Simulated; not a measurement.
# C3H9MgN: a spread of methods and bases, part 2 of 2

Gaussian basis; the settings change from run to run. The steps go on from the part before.

## Step 8: B97/aug-cc-pVDZ

Options: multiplicity 3, finite nuclei.

in.yaml reads:

```yaml
crystal:
  periodic: [false, false, false]
  atoms:
    - {symbol: C, position_ang: [-0.520721, 0.533748, 1.633883]}
    - {symbol: C, position_ang: [0.477558, 0.307227, 0.499954]}
    - {symbol: C, position_ang: [1.325469, -0.931824, 0.781508]}
    - {symbol: Mg, position_ang: [-0.437613, 0.264998, -1.402580]}
    - {symbol: N, position_ang: [-1.262385, 0.226898, -3.106332]}
    - {symbol: H, position_ang: [-0.018069, 0.585646, 2.611691]}
    - {symbol: H, position_ang: [-1.087876, 1.462987, 1.518721]}
    - {symbol: H, position_ang: [-1.250107, -0.280951, 1.706926]}
    - {symbol: H, position_ang: [1.155367, 1.172576, 0.480342]}
    - {symbol: H, position_ang: [2.116632, -1.080368, 0.039641]}
    - {symbol: H, position_ang: [1.816818, -0.871434, 1.764565]}
    - {symbol: H, position_ang: [0.722466, -1.846834, 0.795774]}
    - {symbol: H, position_ang: [-0.923114, -0.249802, -3.929026]}
    - {symbol: H, position_ang: [-2.127325, 0.678030, -3.366263]}
basis:
  gaussian: {orbitals: aug-cc-pVDZ, nuclear_model: gaussian}
magnetization: {spin_polarized: true, initial_magnetization: 2}
hamiltonian: {xc: {name: B97}}
output: {forces: true}
```

Command:

```console
$ dft run in.yaml --threads 4 --pin off --events-out ev --progress --plain --max-ram 10444MiB
```

What it wrote:

```text
Functional definition: B97
  name "B97"
  cite "Becke, J. Chem. Phys. 107, 8554 (1997) doi:10.1063/1.475007"
  parameter cx = 0.1943
  parameter cx0 = 0.8094
  parameter cx1 = 0.5073
  parameter cx2 = 0.7481
  parameter css0 = 0.1737
  parameter css1 = 2.3487
  parameter css2 = -2.4868
  parameter cos0 = 0.9454
  parameter cos1 = 0.7471
  parameter cos2 = -4.5961
  exchange = spin_sum(e_x_unif_s*poly(b97_u_x, cx0, cx1, cx2)) + cx*exact_x
  correlation = spin_sum(e_c_pw_same_spin*poly(b97_u_same, css0, css1, css2))
      + integral(e_c_pw_opposite_spin*poly(b97_u_opposite, cos0, cos1, cos2))
1960 factors; integrals over basis functions are off by at most 8.6e-4 eV
mean field evaluation 1: about -10166.8658 eV, gradient 6.5e1 eV
mean field evaluation 2: about -10102.5010 eV, gradient 1.0e2 eV
mean field evaluation 4: about -10182.3510 eV, gradient 2.6e1 eV
mean field evaluation 8: about -10186.0717 eV, gradient 9.9e0 eV
mean field evaluation 16: about -10186.9347 eV, gradient 3.5e-1 eV
mean field evaluation 32: about -10186.7919 eV, gradient 4.1e0 eV
mean field -10186.93893073 eV, -374.3631007493 hartree, gradient 5.8e-6 eV, S^2 2.009731; 6 other end points of the search recorded, 0 dependent functions left out
the calculation of the forces begins
reference -10186.93904967 eV, -374.3631051200 hartree; 24, 22 occupied and 176, 178 virtual orbitals, 1960 factors
Total energy: -10186.93904967 eV, -374.3631051200 hartree
Atom 0 at    -0.520721     0.533748     1.633883 Å, force    -0.556694     0.027988    -0.587865 eV/Å
Atom 1 at     0.477558     0.307227     0.499954 Å, force     1.442596    -0.046164     3.212139 eV/Å
Atom 2 at     1.325469    -0.931824     0.781508 Å, force    -0.223988    -0.236311    -0.744595 eV/Å
Atom 3 at    -0.437613     0.264998    -1.402580 Å, force     0.131273     0.020171     0.215495 eV/Å
Atom 4 at    -1.262385     0.226898    -3.106332 Å, force    -0.775747    -0.568734    -0.711293 eV/Å
Atom 5 at    -0.018069     0.585646     2.611691 Å, force     0.257373     0.001000     0.097286 eV/Å
Atom 6 at    -1.087876     1.462987     1.518721 Å, force    -0.122681     0.246282    -0.051184 eV/Å
Atom 7 at    -1.250107    -0.280951     1.706926 Å, force    -0.172204    -0.224054     0.031323 eV/Å
Atom 8 at     1.155367     1.172576     0.480342 Å, force     0.005753     0.389432    -0.657783 eV/Å
Atom 9 at     2.116632    -1.080368     0.039641 Å, force     0.196527    -0.007029    -0.199039 eV/Å
Atom 10 at     1.816818    -0.871434     1.764565 Å, force     0.027452     0.183705     0.203281 eV/Å
Atom 11 at     0.722466    -1.846834     0.795774 Å, force    -0.163017    -0.231477     0.026770 eV/Å
Atom 12 at    -0.923114    -0.249802    -3.929026 Å, force     0.428970    -0.125258    -0.627179 eV/Å
Atom 13 at    -2.127325     0.678030    -3.366263 Å, force    -0.475612     0.570450    -0.207355 eV/Å
Dipole moment:     0.097837    -0.039301     0.290178 e Å
```

It took 14 s on 4 threads of AMD EPYC 9R45, shared host; peak memory 1 GiB.

Largest force 3.522 eV/Å, dipole 1.48 D, ⟨S²⟩ 2.010.

## Step 9: RPA/ANO-RCC-VTZP

Options: atoms shaken by 0.03 Å, finite nuclei, a point charge of 0.50 e beside it, correlated electrons set to all, high accuracy.

in.yaml reads:

```yaml
crystal:
  periodic: [false, false, false]
  atoms:
    - {symbol: C, position_ang: [-0.558707, 0.576276, 1.577299]}
    - {symbol: C, position_ang: [0.511964, 0.281320, 0.501017]}
    - {symbol: C, position_ang: [1.335988, -0.946941, 0.805921]}
    - {symbol: Mg, position_ang: [-0.452173, 0.320108, -1.394288]}
    - {symbol: N, position_ang: [-1.242303, 0.243814, -3.063070]}
    - {symbol: H, position_ang: [-0.029807, 0.557397, 2.601570]}
    - {symbol: H, position_ang: [-1.065602, 1.418206, 1.523037]}
    - {symbol: H, position_ang: [-1.256621, -0.247747, 1.653646]}
    - {symbol: H, position_ang: [1.113301, 1.196424, 0.475886]}
    - {symbol: H, position_ang: [2.137476, -1.070008, 0.037199]}
    - {symbol: H, position_ang: [1.829915, -0.856728, 1.850886]}
    - {symbol: H, position_ang: [0.692700, -1.892588, 0.783522]}
    - {symbol: H, position_ang: [-0.942886, -0.247223, -3.919476]}
    - {symbol: H, position_ang: [-2.130429, 0.681238, -3.307691]}
basis:
  gaussian: {orbitals: ANO-RCC-VTZP, nuclear_model: gaussian, point_charges: [{charge: 0.50, position_ang: [6.839, 0.582, -0.095]}]}
hamiltonian: {xc: {name: PBE0}}
correlation: {method: rpa, electrons: all}
accuracy: high
```

Same command.

What it wrote:

```text
Functional definition: PBE0
  name "PBE0"
  cite "Adamo & Barone, J. Chem. Phys. 110, 6158 (1999) doi:10.1063/1.478522"
  cite "Perdew, Burke & Ernzerhof, Phys. Rev. Lett. 77, 3865 (1996) doi:10.1103/PhysRevLett.77.3865"
  parent pbe
  parameter a = 0.25
  parameter kappa = 0.804
  parameter beta = 0.06672455060314922
  exchange = (1 - a)*pbe_x(kappa = kappa, mu = beta*pi^2/3) + a*exact_x
  correlation = pbe_c(beta = beta)
5386 factors; integrals over basis functions are off by at most 3.5e-9 eV
mean field evaluation 1: about -10176.7184 eV, gradient 9.3e1 eV
mean field evaluation 2: about -10176.9425 eV, gradient 9.3e1 eV
mean field evaluation 4: about -10195.2102 eV, gradient 1.8e1 eV
mean field evaluation 8: about -10195.9636 eV, gradient 9.0e-1 eV
mean field evaluation 16: about -10196.0062 eV, gradient 2.3e-4 eV
mean field evaluation 32: about -10158.0207 eV, gradient 8.1e1 eV
mean field -10196.00618308 eV, -374.6963161269 hartree, gradient 4.1e-8 eV, S^2 0.000000; 1 other end points of the search recorded, 0 dependent functions left out
reference -10158.29619644 eV, -373.3104996786 hartree; 23, 23 occupied and 257, 257 virtual orbitals, 5386 factors
Total energy: -10203.46323165 eV, -374.9703576072 hartree
Relativity: scalar
```

Wall time 52 s (4 threads of AMD EPYC 9R45, shared host); peak memory 3.8 GiB.

## Step 10: B97M-V/def2-SVP

Set apart from the defaults: a grid of angular degree 11, relativity set to none, high accuracy, the search for lower states set to off.

in.yaml reads:

```yaml
crystal:
  periodic: [false, false, false]
  atoms:
    - {symbol: C, position_ang: [-0.520721, 0.533748, 1.633883]}
    - {symbol: C, position_ang: [0.477558, 0.307227, 0.499954]}
    - {symbol: C, position_ang: [1.325469, -0.931824, 0.781508]}
    - {symbol: Mg, position_ang: [-0.437613, 0.264998, -1.402580]}
    - {symbol: N, position_ang: [-1.262385, 0.226898, -3.106332]}
    - {symbol: H, position_ang: [-0.018069, 0.585646, 2.611691]}
    - {symbol: H, position_ang: [-1.087876, 1.462987, 1.518721]}
    - {symbol: H, position_ang: [-1.250107, -0.280951, 1.706926]}
    - {symbol: H, position_ang: [1.155367, 1.172576, 0.480342]}
    - {symbol: H, position_ang: [2.116632, -1.080368, 0.039641]}
    - {symbol: H, position_ang: [1.816818, -0.871434, 1.764565]}
    - {symbol: H, position_ang: [0.722466, -1.846834, 0.795774]}
    - {symbol: H, position_ang: [-0.923114, -0.249802, -3.929026]}
    - {symbol: H, position_ang: [-2.127325, 0.678030, -3.366263]}
basis:
  gaussian: {orbitals: def2-SVP, final_grid: {core_spheres: 5, valence_spheres: 4, degree: 11}}
hamiltonian: {xc: {name: B97M-V}, pseudopotentials: {relativity: none}}
accuracy: high
scf: {lower_state_search: off}
output: {forces: true}
```

The command is unchanged.

What it wrote:

```text
Functional definition: B97M-V
  name "B97M-V"
  cite "Mardirossian & Head-Gordon, J. Chem. Phys. 142, 074111 (2015) doi:10.1063/1.4907719"
  cite "Becke, J. Chem. Phys. 107, 8554 (1997) doi:10.1063/1.475007"
  cite "Vydrov & Van Voorhis, J. Chem. Phys. 133, 244103 (2010) doi:10.1063/1.3521275"
  # Of w^i u^j: cxij and so on, Table III.
  parameter cx00 = 1.000
  parameter cx01 = 1.308
  parameter cx02 = 1.901
  parameter cx10 = 0.416
  parameter cx11 = 3.070
  parameter css00 = 1.000
  parameter css02 = -1.855
  parameter css10 = -5.668
  parameter css32 = -20.497
  parameter css42 = -20.364
  parameter cos00 = 1.000
  parameter cos01 = 1.573
  parameter cos03 = -6.298
  parameter cos10 = 2.535
  parameter cos32 = -6.427
  parameter b = 6.0
  parameter c = 0.01
  gx(w, u) = cx00 + cx01*u + cx02*u^2 + (cx10 + cx11*u)*w
  gss(w, u) = css00 + css02*u^2 + css10*w + (css32*w^3 + css42*w^4)*u^2
  gos(w, u) = cos00 + cos01*u + cos03*u^3 + cos10*w + cos32*w^3*u^2
  exchange = spin_sum(e_x_unif_s*gx(b97_w, b97_u_x))
  correlation = spin_sum(e_c_pw_mod_same_spin*gss(b97_w, b97_u_same))
      + integral(e_c_pw_mod_opposite_spin*gos(b97_w_opposite, b97_u_opposite)) + vv10(b, c)
these checks for a lower state are left out or cut short: stability, starts, cluster_reference, orbital_swaps, neighbouring_geometries, increment
2922 factors; integrals over basis functions are off by at most 2.1e-8 eV
mean field evaluation 1: about -10166.7875 eV, gradient 8.7e1 eV
mean field evaluation 2: about -10114.7601 eV, gradient 1.5e2 eV
mean field evaluation 4: about -10184.8503 eV, gradient 1.5e1 eV
mean field evaluation 8: about -10185.4409 eV, gradient 1.1e0 eV
mean field evaluation 16: about -10185.4440 eV, gradient 2.8e-4 eV
mean field evaluation 32: about -10185.4440 eV, gradient 2.6e-8 eV
mean field -10185.44399018 eV, -374.3081626973 hartree, gradient 2.6e-8 eV, S^2 0.000000; 0 other end points of the search recorded, 0 dependent functions left out
the calculation of the forces begins
reference -10185.44399722 eV, -374.3081629559 hartree; 23, 23 occupied and 96, 96 virtual orbitals, 2922 factors
Total energy: -10185.44399722 eV, -374.3081629559 hartree
Atom 0 at    -0.520721     0.533748     1.633883 Å, force     0.149416     0.166055    -0.363870 eV/Å
Atom 1 at     0.477558     0.307227     0.499954 Å, force     0.096986    -0.112767     0.388433 eV/Å
Atom 2 at     1.325469    -0.931824     0.781508 Å, force    -0.064847     0.331704    -0.266099 eV/Å
Atom 3 at    -0.437613     0.264998    -1.402580 Å, force    -0.098932    -0.041097    -0.146988 eV/Å
Atom 4 at    -1.262385     0.226898    -3.106332 Å, force     0.191118     0.012021     0.376566 eV/Å
Atom 5 at    -0.018069     0.585646     2.611691 Å, force    -0.013352    -0.041311     0.198836 eV/Å
Atom 6 at    -1.087876     1.462987     1.518721 Å, force    -0.148843     0.081062     0.109221 eV/Å
Atom 7 at    -1.250107    -0.280951     1.706926 Å, force    -0.062950    -0.155958     0.037319 eV/Å
Atom 8 at     1.155367     1.172576     0.480342 Å, force     0.071968     0.143399    -0.088892 eV/Å
Atom 9 at     2.116632    -1.080368     0.039641 Å, force     0.137205    -0.146154    -0.026236 eV/Å
Atom 10 at     1.816818    -0.871434     1.764565 Å, force     0.069414    -0.104582     0.162544 eV/Å
Atom 11 at     0.722466    -1.846834     0.795774 Å, force    -0.109632    -0.120327     0.059224 eV/Å
Atom 12 at    -0.923114    -0.249802    -3.929026 Å, force    -0.094714    -0.014068    -0.231388 eV/Å
Atom 13 at    -2.127325     0.678030    -3.366263 Å, force    -0.122836     0.002024    -0.208670 eV/Å
Dipole moment:    -0.030562     0.034297    -0.127903 e Å
Checks for a lower state left out: stability, starts, cluster_reference, orbital_swaps, neighbouring_geometries, increment
```

Run time: 6.5 s. Hardware: 4 threads of AMD EPYC 9R45, shared host.

Largest force 0.430 eV/Å, dipole 0.65 D.

## Step 11: The runs in one table

```
             level  charge  multiplicity              geometry  functions  energy (eV)   time
 SPW92/aug-pcseg-2      -1             2               relaxed        419   -10125.527   12 s
    wB97/6-31++G**       0             1                shaken        153   -10189.791  2.4 s
    RPA/cc-pVTZ-DK       0             1               relaxed        280   -10194.446  6.5 s
     B3LYP/pcseg-2       0             1               relaxed        265   -10195.541  1.9 s
   PBE0/def2-TZVPD       1             2               relaxed        264   -10177.795   11 s
revPBE0/def2-mTZVP       0             1                scaled        117   -10189.590  0.9 s
   B97/aug-cc-pVDZ       0             3               relaxed        200   -10186.939   14 s
  RPA/ANO-RCC-VTZP       0             1  shaken, point charge        280   -10203.463   52 s
   B97M-V/def2-SVP       0             1               relaxed        119   -10185.444  6.5 s
```

## Step 12: Results

This closing draws on all 2 parts.

```
                                         quantity                      value
                                             runs                          9
                                         quickest  revPBE0/def2-mTZVP, 0.9 s
                                          slowest     RPA/ANO-RCC-VTZP, 52 s
spread of total energies, same state and geometry                    10.1 eV
                  dipole, same state and geometry             0.36 to 0.65 D
```

In words: Run time spans a factor of 57, from revPBE0/def2-mTZVP to RPA/ANO-RCC-VTZP. The jobs differ in tasks and options as well as level. Total energies at one charge and spin differ by 10 eV between levels, so only differences within one level mean anything. Some of these runs are scalar-relativistic and others not, which shifts the totals of all-electron atoms past neon by several eV an atom and more; core potentials, where a basis has them, take the core out of the total altogether. At the PBE0-D4/def2-TZVP geometry and in the same state, the sound runs without point charges leave forces up to 0.43 eV/Å (B97M-V/def2-SVP), against 9.9 eV/Å where the atoms were moved.
